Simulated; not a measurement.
# B6Au: from a guess to a relaxed structure

The task: take a trial cell of B6Au to zero force and stress.

Computed with an electronic-structure code (DFT PBE, scalar-relativistic, plane waves, PAW, unless a step's input says otherwise).

**1. Starting point**

It takes space group Im-3m (No. 229, cubic). Conventional cell: a = 5.617 Å, b = 5.617 Å, c = 5.617 Å, α = 90.00°, β = 90.00°, γ = 90.00°. Around B (site symmetry 4mm) lie 1 Au at 1.64 Å. Au (site symmetry m-3m) has 6 B at 1.64 Å as nearest neighbours.

Structure file:

```
B Au
1.0
    -2.80841    2.80841    2.80841
     2.80841   -2.80841    2.80841
     2.80841    2.80841   -2.80841
B Au
6 1
Direct
  0.00000 0.29155 0.29155
  0.00000 0.70845 0.70845
  0.29155 0.00000 0.29155
  0.70845 0.00000 0.70845
  0.29155 0.29155 0.00000
  0.70845 0.70845 0.00000
  0.00000 0.00000 0.00000
```

Recipe of the guess: species swapped into a database cell of RuF6 (Im-3m, No. 229), with Au on the Ru sites and B on the F sites. Lengths come from tabulated atomic sizes and are only a guess.

**2. A first look at the guess**

Input file input.yaml:

```yaml
crystal:
  lattice:
    - [-2.80840564, 2.80840564, 2.80840564]
    - [2.80840564, -2.80840564, 2.80840564]
    - [2.80840564, 2.80840564, -2.80840564]
  atoms:
    - { symbol: B, position: [0.0, 0.29154766, 0.29154766] }
    - { symbol: B, position: [0.0, 0.70845234, 0.70845234] }
    - { symbol: B, position: [0.29154766, 0.0, 0.29154766] }
    - { symbol: B, position: [0.70845234, 0.0, 0.70845234] }
    - { symbol: B, position: [0.29154766, 0.29154766, 0.0] }
    - { symbol: B, position: [0.70845234, 0.70845234, 0.0] }
    - { symbol: Au, position: [0.0, 0.0, 0.0] }
basis:
  ecutwfc: 420
kpoints:
  mp_grid: { grid: [4, 4, 4] }
hamiltonian:
  xc: pbe
scf:
  occupations: { method: gaussian, width: 0.1 }
  lower_state_search: "off"
output:
  forces: true
  stress: true
  eigenvalues: true
```

Command:

```sh
> dft run input.yaml --threads 1 --pin off --max-ram 2048MiB --backend cpu --events-out ev --progress --plain --runs-dir out
```

Log, shortened:

```text
Warning: RAYON_NUM_THREADS=1 ignored (pool sized by the plan → 1); use --threads N
[...]
Pseudopotentials: kind: paw
Pseudopotential: B, paw, valence charge 3, recommended cutoff 420 eV (normal), B.paw
Pseudopotential: Au, paw, valence charge 19, recommended cutoff 420 eV (normal), Au.paw
Functional definition: PBE
[...]
Crystal: 7 atoms, lattice volume = 88.601 Å³
Basis set: ecut = 420 eV, 1745 PW (Γ), exchange–correlation on 72×72×72 points (8 copies of the dense FFT grid, shifted against one another)
Bands: 26, of which v1, the nominal top of the filled ones, is band 19 counted from 1 (18 counted from 0)
Symmetry: 48 space group operations
Space group: Im-3m (ITA 229), of the structure as read, at distance tolerance 4.5e-5 Å
[...]
E sigma→0 (E₀):  -14042.856584 eV
Entropy (-TS):   -0.038491 eV (-5.499 meV/atom)
Fermi energy:    8.995914 eV
[...]
--- Forces (eV/Å), atoms counted from 1 ---
  atom   1  B     25.38069693    -0.00000000     0.00000000
  atom   2  B    -25.38069693     0.00000000    -0.00000000
  atom   3  B      0.00000000    25.38069693     0.00000000
  atom   4  B     -0.00000000   -25.38069693     0.00000000
  atom   5  B     -0.00000000    -0.00000000    25.38069693
  atom   6  B     -0.00000000    -0.00000000   -25.38069693
  atom   7  Au    -0.00000000     0.00000000     0.00000000
[...]
--- Stress (GPa, compression-positive) ---
       99.341223      -0.000000       0.000000
        0.000000      99.341223      -0.000000
        0.000000       0.000000      99.341223
  P = ⅓ Tr σ = 99.3412 GPa (993.412 kbar)
--- Band table (eV; the first three rows and the last of 8) ---
[... band rows left out ...]
[...]
```

Wall time 1.4 s (1 thread of Arm Neoverse V2, shared host); peak memory 0.32 GiB.

From the probe: pressure 99.3 GPa, largest force 25.38 eV/Å, gap on this mesh none (metal). A guess like this is first relaxed loosely on the coarse mesh.

[end of part 1 of 3]
